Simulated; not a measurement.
# VF3: energies, forces and stress near the listed structure, part 3 of 4

Aim: see how energy, forces, stress and gap of VF3 answer to further strains and shifts, other functionals. Nothing is relaxed unless a step says so.

DFT PBE, scalar-relativistic, plane waves, PAW. Earlier steps stand in the parts before.

### Step 4. Functional and cell changed: r2SCAN

Against the listed cell: strain xx, yy, zz, yz, xz, xy = +4.8, +4.8, +3.3, +0.0, +0.0, +0.0 %; atoms moved by 0.10 Å root mean square, at most 0.12 Å.

input.yaml

```yaml
crystal:
  lattice:
    - [2.7069210417, 1.5628415921, 4.6252217781]
    - [-2.7069210417, 1.5628415921, 4.6252217781]
    - [0.0, -3.1256831843, 4.6252217781]
  atoms:
    - { symbol: V, position: [0.5, 0.5, 0.5], spin: 2.0 }
    - { symbol: V, position: [0.0, 0.0, 0.0], spin: 2.0 }
    - { symbol: F, position: [0.1277567247, 0.3722432753, 0.75] }
    - { symbol: F, position: [0.75, 0.1277567247, 0.3722432753] }
    - { symbol: F, position: [0.3722432753, 0.75, 0.1277567247] }
    - { symbol: F, position: [0.8722432753, 0.6277567247, 0.25] }
    - { symbol: F, position: [0.25, 0.8722432753, 0.6277567247] }
    - { symbol: F, position: [0.6277567247, 0.25, 0.8722432753] }
basis:
  ecutwfc: 500
kpoints:
  mp_grid: { grid: [9, 9, 9] }
hamiltonian:
  xc: r2scan
scf:
  occupations: { method: gaussian, width: 0.1 }
output:
  forces: true
  stress: true
  eigenvalues: true
  populations: true
magnetization:
  spin_polarized: true
```

The run is started by

```sh
$ dft run input.yaml --threads 1 --pin off --max-ram 2560MiB --backend cpu --events-out ev --progress --plain --runs-dir out
```

Standard output:

```text
Warning: RAYON_NUM_THREADS=1 ignored (pool sized by the plan → 1); use --threads N
Engine: dft, x86_64-unknown-linux-gnu
Pseudopotentials: kind: paw
Pseudopotential: V, paw, valence charge 13, recommended cutoff 500 eV (meta_gga), V.paw
Pseudopotential: F, paw, valence charge 7, recommended cutoff 500 eV (meta_gga), F.paw
Functional definition: r2SCAN
  parameter k0 = 0.174
  parameter k1 = 0.065
  parameter a1 = 4.9479
  exchange = r2scan_x(k0 = k0, k1 = k1, a1 = a1)
  correlation = r2scan_c
Crystal: 8 atoms, lattice volume = 117.402 Å³
Basis set: ecut = 500 eV, 2957 PW (Γ), exchange–correlation on 180×180×180 points (64 copies of the dense FFT grid, shifted against one another)
Bands: 44, of which v1, the nominal top of the filled ones, is band 34 counted from 1 (33 counted from 0)
Symmetry: 12 space group operations
Space group: R-3c (ITA 167), of the structure as read, at distance tolerance 4.9e-5 Å
Magnetic group: BNS 167.103 (UNI 1333), of the structure as read, at distance tolerance 4.9e-5 Å
k-points: 85 of 729
Non-local potential: V, projectors of the file, l = 0: 3, l = 1: 2, l = 2: 3, l = 3: 1
Non-local potential: F, projectors of the file, l = 0: 2, l = 1: 2, l = 2: 1
PAW form: soft (Blöchl's): semilocal exchange-correlation on the pseudo side does not see the compensation charge
PAW frozen core: V, regenerated for the run's functional (the file was generated under x = pbe(κ = 0.804, μ = 0.2195149727645171), c = pbe(β = 0.06672455060314922))
PAW frozen core: F, regenerated for the run's functional (the file was generated under x = pbe(κ = 0.804, μ = 0.2195149727645171), c = pbe(β = 0.06672455060314922))
PAW one-centre angular grid: V, 590 points (default); XC on 160 Gauss nodes
PAW one-centre angular grid: F, 302 points (default); XC on 160 Gauss nodes
Initial density: superposition of atomic densities (chi_scale 0.1, normalization cell, long waves kept (reshape's long-wave potential 0.03 eV rms))
Starting moments: Σ|m| = 4 μB on 2 of 8 sites
Initial wavefunctions: pseudopotential atomic-orbital guess
Functional: x = r2scan, c = r2scan; τ floored in thin density (d = 2e-4 eV/Å³)
SCF iter   1: F=—  HF=-10702.497862 eV  |F-HF|=—  |Δ(HF+E_count)|=         —  Δρ=9.53e-2 (↑9.53e-2 ↓5.09e-2)  dr2=2.42e1  dr2_τ=1.49e-1  dr2_m=7.91e-1  M=4.000 μB ∫|m|=4.756 μB  β_m=1.00  ethr=3.10e-3  ⟨swp⟩=6.2  Hψ=28057  notcnv=0
Mixer restart at iter 1: flushing history
preconditioner: auto → Kerker (q_TF=auto, 2.491 Å⁻¹)  [metal: Δε(μ)=0.005 eV  Ē_g=10.728 eV  σ=0.100 eV  W_gap=0.03  n_scr=26 (ndim 8)  ℏωp=24.7 eV  f_vac=0.124  D(μ)=6.96/eV (n_scr^D=64)]
spin=Collinear: Kerker preconditioning applied to the charge; magnetization (m = ρ↑ − ρ↓) channel mixes plain (no charge-response kernel on spin).
SCF iter   2: F=—  HF=-10700.518429 eV  |F-HF|=—  |Δ(HF+E_count)|=    1.98e0  Δρ=3.36e-2 (↑2.81e-2 ↓3.36e-2)  dr2=5.20e0  dr2_τ=6.09e-2  dr2_m=5.01e-2  M=4.000 μB ∫|m|=4.560 μB  β_m=1.00  ethr=3.10e-3  ⟨swp⟩=3.0  Hψ=16919  notcnv=0  defer=460  κ⁻¹=1.0e0(r=1)
SCF iter   3: F=—  HF=-10699.931368 eV  |F-HF|=—  |Δ(HF+E_count)|=   5.87e-1  Δρ=1.64e-2 (↑1.64e-2 ↓1.48e-2)  dr2=1.13e0  dr2_τ=9.89e-3  dr2_m=1.64e-2  M=4.000 μB ∫|m|=4.380 μB  β_m=1.00  ethr=3.10e-3  ⟨swp⟩=2.4  Hψ=14165  notcnv=0  defer=454  κ⁻¹=3.9e-2(r=2)
SCF iter   4: F=—  HF=-10700.005044 eV  |F-HF|=—  |Δ(HF+E_count)|=   7.37e-2  Δρ=1.40e-2 (↑1.40e-2 ↓1.04e-2)  dr2=4.94e-1  dr2_τ=5.48e-3  dr2_m=8.61e-3  M=4.000 μB ∫|m|=4.287 μB  β_m=1.00  ethr=1.66e-3  ⟨swp⟩=2.1  Hψ=10478  notcnv=0  defer=449  κ⁻¹=6.0e-3(r=3)
SCF iter   5: F=—  HF=-10700.258222 eV  |F-HF|=—  |Δ(HF+E_count)|=   2.53e-1  Δρ=8.16e-3 (↑5.15e-3 ↓8.16e-3)  dr2=1.17e-1  dr2_τ=2.93e-3  dr2_m=6.73e-3  M=4.000 μB ∫|m|=4.183 μB  β_m=1.00  ethr=7.27e-4  ⟨swp⟩=2.0  Hψ=14559  notcnv=0  defer=449  κ⁻¹=1.4e-3(r=4)
SCF iter   6: F=—  HF=-10700.361107 eV  |F-HF|=—  |Δ(HF+E_count)|=         —  Δρ=3.97e-3 (↑3.97e-3 ↓3.88e-3)  dr2=5.25e-2  dr2_τ=8.40e-4  dr2_m=1.61e-4  M=4.000 μB ∫|m|=4.154 μB  β_m=1.00  ethr=1.72e-4  ⟨swp⟩=2.0  Hψ=14367  notcnv=0  defer=449
Mixer restart at iter 6: flushing history
SCF iter   7: F=—  HF=-10700.369885 eV  |F-HF|=—  |Δ(HF+E_count)|=   8.78e-3  Δρ=3.08e-3 (↑3.08e-3 ↓3.02e-3)  dr2=3.80e-2  dr2_τ=4.77e-4  dr2_m=2.43e-5  M=4.000 μB ∫|m|=4.148 μB  β_m=1.00  ethr=7.71e-5  ⟨swp⟩=1.0  Hψ=7480  notcnv=0  defer=449  κ⁻¹=1.0e0(r=1)
SCF iter   8: F=—  HF=-10700.385761 eV  |F-HF|=—  |Δ(HF+E_count)|=   1.59e-2  Δρ=1.01e-3 (↑1.01e-3 ↓9.29e-4)  dr2=6.42e-3  dr2_τ=5.12e-5  dr2_m=6.91e-5  M=4.000 μB ∫|m|=4.136 μB  β_m=1.00  ethr=5.58e-5  ⟨swp⟩=3.0  Hψ=13565  notcnv=0  defer=449  κ⁻¹=1.2e-2(r=2)
SCF iter   9: F=—  HF=-10700.386885 eV  |F-HF|=—  |Δ(HF+E_count)|=   1.12e-3  Δρ=8.05e-4 (↑7.88e-4 ↓8.05e-4)  dr2=3.12e-3  dr2_τ=2.70e-5  dr2_m=3.04e-6  M=4.000 μB ∫|m|=4.136 μB  β_m=1.00  ethr=9.43e-6  ⟨swp⟩=1.6  Hψ=10032  notcnv=0  defer=447  κ⁻¹=2.4e-3(r=3)
SCF iter  10: F=—  HF=-10700.388367 eV  |F-HF|=—  |Δ(HF+E_count)|=   1.48e-3  Δρ=5.27e-4 (↑5.27e-4 ↓5.11e-4)  dr2=1.70e-3  dr2_τ=8.93e-6  dr2_m=9.48e-7  M=4.000 μB ∫|m|=4.137 μB  β_m=1.00  ethr=4.59e-6  ⟨swp⟩=1.0  Hψ=7544  notcnv=0  defer=447  κ⁻¹=1.6e-3(r=4)
SCF iter  11: F=—  HF=-10700.388947 eV  |F-HF|=—  |Δ(HF+E_count)|=   5.80e-4  Δρ=2.96e-4 (↑2.37e-4 ↓2.96e-4)  dr2=1.60e-4  dr2_τ=6.25e-6  dr2_m=2.49e-6  M=4.000 μB ∫|m|=4.137 μB  β_m=1.00  ethr=2.49e-6  ⟨swp⟩=2.4  Hψ=11951  notcnv=0  defer=447  κ⁻¹=4.9e-4(r=5)
SCF iter  12: F=—  HF=-10700.389161 eV  |F-HF|=—  |Δ(HF+E_count)|=   2.13e-4  Δρ=1.93e-4 (↑1.93e-4 ↓1.75e-4)  dr2=6.64e-5  dr2_τ=2.99e-6  dr2_m=2.93e-7  M=4.000 μB ∫|m|=4.137 μB  β_m=1.00  ethr=2.36e-7  ⟨swp⟩=2.2  Hψ=10408  notcnv=0  defer=447  κ⁻¹=2.3e-4(r=6)
SCF iter  13: F=—  HF=-10700.389328 eV  |F-HF|=—  |Δ(HF+E_count)|=   1.67e-4  Δρ=5.97e-5 (↑5.97e-5 ↓4.51e-5)  dr2=9.91e-6  dr2_τ=1.79e-7  dr2_m=4.09e-7  M=4.000 μB ∫|m|=4.137 μB  β_m=1.00  ethr=9.76e-8  ⟨swp⟩=2.0  Hψ=12372  notcnv=0  defer=447  κ⁻¹=3.8e-5(r=7)
SCF iter  14: F=—  HF=-10700.389333 eV  |F-HF|=—  |Δ(HF+E_count)|=   5.62e-6  Δρ=3.27e-5 (↑3.27e-5 ↓3.25e-5)  dr2=4.32e-6  dr2_τ=5.69e-8  dr2_m=1.79e-8  M=4.000 μB ∫|m|=4.137 μB  β_m=1.00  ethr=1.46e-8  ⟨swp⟩=2.5  Hψ=12323  notcnv=0  defer=447  κ⁻¹=2.2e-5(r=8)
SCF iter  15: F=—  HF=-10700.389339 eV  |F-HF|=—  |Δ(HF+E_count)|=   5.82e-6  Δρ=1.30e-5 (↑1.28e-5 ↓1.30e-5)  dr2=6.00e-7  dr2_τ=1.04e-8  dr2_m=3.10e-8  M=4.000 μB ∫|m|=4.137 μB  β_m=1.00  ethr=6.36e-9  ⟨swp⟩=2.0  Hψ=11468  notcnv=0  defer=447  κ⁻¹=7.0e-6(r=8)
SCF iter  16: F=—  HF=-10700.389340 eV  |F-HF|=—  |Δ(HF+E_count)|=   8.59e-7  Δρ=8.53e-6 (↑8.53e-6 ↓8.41e-6)  dr2=1.60e-7  dr2_τ=4.51e-9  dr2_m=5.44e-10  M=4.000 μB ∫|m|=4.137 μB  β_m=1.00  ethr=8.83e-10  ⟨swp⟩=2.0  Hψ=13096  notcnv=0  defer=447  κ⁻¹=1.4e-5(r=8)
SCF iter  17: F=—  HF=-10700.389340 eV  |F-HF|=—  |Δ(HF+E_count)|=   1.76e-7  Δρ=5.20e-6 (↑4.43e-6 ↓5.20e-6)  dr2=5.28e-8  dr2_τ=1.37e-9  dr2_m=1.08e-9  M=4.000 μB ∫|m|=4.137 μB  β_m=1.00  ethr=2.35e-10  ⟨swp⟩=1.9  Hψ=10185  notcnv=0  defer=447  κ⁻¹=7.7e-6(r=8)
SCF iter  18: F=-10700.389340 eV  HF=-10700.389340 eV  |F-HF|=9.11e-9  |Δ(HF+E_count)|=   9.45e-8  Δρ=2.17e-6 (↑2.17e-6 ↓1.72e-6)  dr2=8.39e-9  dr2_τ=2.23e-10  dr2_m=2.12e-10  M=4.000 μB ∫|m|=4.137 μB  ethr=7.76e-11  ⟨swp⟩=8.9  Hψ=27544  notcnv=0
SCF 1 converged in 18 iterations: F = -10700.389340 eV  dr2 = 8.39e-9
Symmetry: 4 space group operations
k-points: 205 of 729
Initial density: read from a saved state, or passed on in memory by an earlier SCF of this step, an earlier step, the calling program or the single point that the run made first
Starting moments: Σ|m| = 4 μB on 2 of 8 sites; this step starts from the density that it was given
Initial wavefunctions: those read from a saved state, or passed on in memory by an earlier step or the calling program
iter 1 solved again at ethr=1.23e-11 eV; its pass at ethr=1.47e-6 eV (dr2=8.39e-9 eV) is discarded
SCF iter   1: F=—  HF=-10700.389340 eV  |F-HF|=—  |Δ(HF+E_count)|=         —  Δρ=2.18e-6 (↑2.18e-6 ↓1.72e-6)  dr2=8.39e-9  dr2_τ=2.23e-10  dr2_m=2.16e-10  M=4.000 μB ∫|m|=4.137 μB  ethr=1.23e-11  ⟨swp⟩=1.0  Hψ=76942  notcnv=0
preconditioner: auto → Resta (q_TF=auto, 2.491 Å⁻¹)  ε∞=4.8  [insulator: Δε(μ)=0.472 eV  Ē_g=12.691 eV  σ=0.100 eV  W_gap=1.00  n_scr=26 (ndim 8)  ℏωp=24.7 eV  f_vac=0.230  D(μ)=0.00/eV (n_scr^D=0)  ε∞_Penn≈4.8]
spin=Collinear: Resta preconditioning applied to the charge; magnetization (m = ρ↑ − ρ↓) channel mixes plain (no charge-response kernel on spin).
SCF iter   2: F=-10700.389340 eV  HF=-10700.389340 eV  |F-HF|=4.80e-9  |Δ(HF+E_count)|=   1.25e-8  Δρ=1.42e-6 (↑1.42e-6 ↓9.42e-7)  dr2=4.87e-9  dr2_τ=8.76e-11  dr2_m=9.40e-11  M=4.000 μB ∫|m|=4.137 μB  ethr=1.23e-11  ⟨swp⟩=1.0  Hψ=64306  notcnv=0
SCF 2 converged in 2 iterations: F = -10700.389340 eV  dr2 = 4.87e-9
this state was not tested for a lower state beside it, because the mixer in use, unlike msr1, does not test its closes by its own steps (another_mixer; see scf.mixing.algorithm and scf.lower_state_search)
SCF converged after 18 iterations
Magnetization: 4.0000 μB (36.0000 up, 32.0000 down)
Absolute magnetization: 4.1416 μB (∫|ρ↑−ρ↓|, with the PAW one-centre terms)
Spin contamination: 0.0159 ħ² per cell (⟨S²⟩ above its minimum at these occupations)
Per-site moments (μB) at R_I (Å): [(1.6407500769638736, 0.8471331058349274), (1.6407500769638725, 0.8471331058349276), (0.0029330150704123905, 0.8471331058349276), (0.002933015070412301, 0.8471331058349278), (0.002933015070412164, 0.8471331058349278), (0.0029330150704123667, 0.8471331058349274), (0.0029330150704124217, 0.8471331058349276), (0.0029330150704122166, 0.8471331058349274)]
Free energy (F): -10700.389340 eV
Harris-Foulkes:  -10700.389340 eV  (|F-HF|=9.11e-9)
Internal energy: -10700.389337 eV  (E = F + TS)
E sigma→0 (E₀):  -10700.389339 eV
Entropy (-TS):   -0.000003 eV (-0.000 meV/atom)
Fermi energy:    3.083063 eV
--- Per-component energies (eV) ---
  E_band       = -997.520481
  E_kinetic    = 1893.180807
  E_local      = -7065.622686  (includes V_loc(G=0)·N_el)
  E_nonlocal   = 345.568027
  E_hartree    = 2812.407860
  E_xc         = -720.721728
  E_vxc        = -1054.044387  (∫ρ·V_xc dr)
  E_paw        = -3457.391280  (= ΣΔE_a)
  E_vpaw       = -817.416534  (= ΣTr[D̂ρ^β])
  E_aug_tail   = 0.006285  (compensation charges beyond the density's cutoff)
  E_vtau       = 75.991454  (kinetic-family band-sum trace: ∫τ·v_τ [+ j·A + Jᵃ·Aᵃ] dr)
  E_ewald      = -4507.096712
  E_core_change = -0.719911  (= ΣΔE_core)
  E_smearing   = -0.000003  (= −TS)
  E_closure    = 0.000000  (closes the sum)
  Σ components = -10700.389340   (vs F -10700.389340, Δ=0.00e0)
--- Forces (eV/Å), atoms counted from 1 ---
  atom   1  V      0.00000000    -0.00000000     0.00000000
  atom   2  V      0.00000000     0.00000000     0.00000000
  atom   3  F      0.86446035     0.00000000     0.00000000
  atom   4  F     -0.43223017     0.74864462     0.00000000
  atom   5  F     -0.43223017    -0.74864462    -0.00000000
  atom   6  F     -0.86446035     0.00000000    -0.00000000
  atom   7  F      0.43223017    -0.74864462    -0.00000000
  atom   8  F      0.43223017     0.74864462     0.00000000
  max |Σ_I F_I| component: 2.22e-16 eV/Å
--- Stress (GPa, compression-positive) ---
      -16.630310       0.000000       0.000000
        0.000000     -16.630310      -0.000000
        0.000000      -0.000000     -14.624801
  P = ⅓ Tr σ = -15.9618 GPa (-159.618 kbar)
--- Band table (eV; the first three rows and the last of 170) ---
  k-point 0 ↑: bands = ["-65.2367", "-65.2351", "-38.0352", "-38.0091", "-37.9310", "-37.9310", "-37.9057", "-37.9057", "-21.4172", "-21.0060", "-21.0060", "-20.8836", "-20.8836", "-20.8609", "-3.4640", "-3.0639", "-3.0639", "-2.4594", "-2.4594", "-2.3945", "-2.3945", "-2.3175", "-2.0992", "-1.1199", "-0.7623", "-0.6056", "-0.6056", "-0.5138", "-0.5138", "-0.4468", "-0.4468", "-0.3976", "1.8943", "1.8943", "2.8258", "2.8258", "3.2983", "4.1779", "4.8722", "4.8722", "6.6239", "6.6239", "8.1510", "13.8094"]
  k-point 1 ↑: bands = ["-65.2367", "-65.2351", "-38.0344", "-38.0099", "-37.9302", "-37.9302", "-37.9065", "-37.9064", "-21.4012", "-21.0042", "-21.0018", "-20.8981", "-20.8876", "-20.8655", "-3.4351", "-3.0364", "-3.0304", "-2.4691", "-2.4468", "-2.4367", "-2.4186", "-2.2317", "-2.1058", "-1.1345", "-0.7813", "-0.6979", "-0.6240", "-0.5654", "-0.5377", "-0.4492", "-0.4403", "-0.4037", "1.9416", "1.9425", "2.8124", "2.8169", "3.3310", "4.1537", "4.9101", "4.9225", "6.5644", "6.5683", "8.3122", "13.9012"]
  k-point 2 ↑: bands = ["-65.2366", "-65.2353", "-38.0321", "-38.0121", "-37.9281", "-37.9281", "-37.9087", "-37.9087", "-21.3551", "-21.0012", "-20.9902", "-20.9390", "-20.8989", "-20.8776", "-3.3516", "-2.9585", "-2.9409", "-2.5574", "-2.4880", "-2.4288", "-2.3701", "-2.1115", "-2.0921", "-1.2058", "-0.9850", "-0.8789", "-0.6714", "-0.5959", "-0.5526", "-0.4999", "-0.4378", "-0.3951", "2.0657", "2.0678", "2.7669", "2.7818", "3.4209", "4.0838", "5.0281", "5.0693", "6.3915", "6.4103", "8.7731", "13.3656"]
  k-point 84 ↓: bands = ["-62.9259", "-62.9258", "-36.1326", "-36.1309", "-35.3035", "-35.3016", "-35.2942", "-35.2922", "-21.1499", "-21.1210", "-20.9396", "-20.9339", "-20.9335", "-20.9214", "-2.8977", "-2.7893", "-2.6689", "-2.5187", "-2.4944", "-2.3437", "-1.7063", "-1.6944", "-1.5164", "-1.3250", "-1.3220", "-1.2531", "-0.7696", "-0.7416", "-0.5533", "-0.5148", "-0.4977", "-0.4846", "5.0503", "5.0902", "6.3156", "6.3524", "6.3653", "6.3777", "6.5211", "6.5838", "6.8830", "6.9651", "10.8443", "11.1265"]
--- Löwdin populations: 8 sites ---
  site symbol       q [e]    m [muB]
     0      V     11.2791     1.9637
     1      V     11.2791     1.9637
     2      F      7.5386     0.0029
     3      F      7.5386     0.0029
     4      F      7.5386     0.0029
     5      F      7.5386     0.0029
     6      F      7.5386     0.0029
     7      F      7.5386     0.0029
  spilling = 0.003096 (of n_electrons = 68.000000)
```

Wall time 3.6 min (1 thread of an x86-64 CPU, shared host); peak memory 2 GiB.

Per atom:

| atom | moment in the atom's sphere (μB) | Löwdin electrons |
| --- | --- | --- |
| V1 | 1.64 | 11.28 |
| V2 | 1.64 | 11.28 |
| F3 | 0.00 | 7.54 |
| F4 | 0.00 | 7.54 |
| F5 | 0.00 | 7.54 |
| F6 | 0.00 | 7.54 |
| F7 | 0.00 | 7.54 |
| F8 | 0.00 | 7.54 |

The Löwdin counts miss 0.21 of the 68 electrons, which the atomic orbitals do not span, so they are no charges.

(Continued in part 4 of 4.)
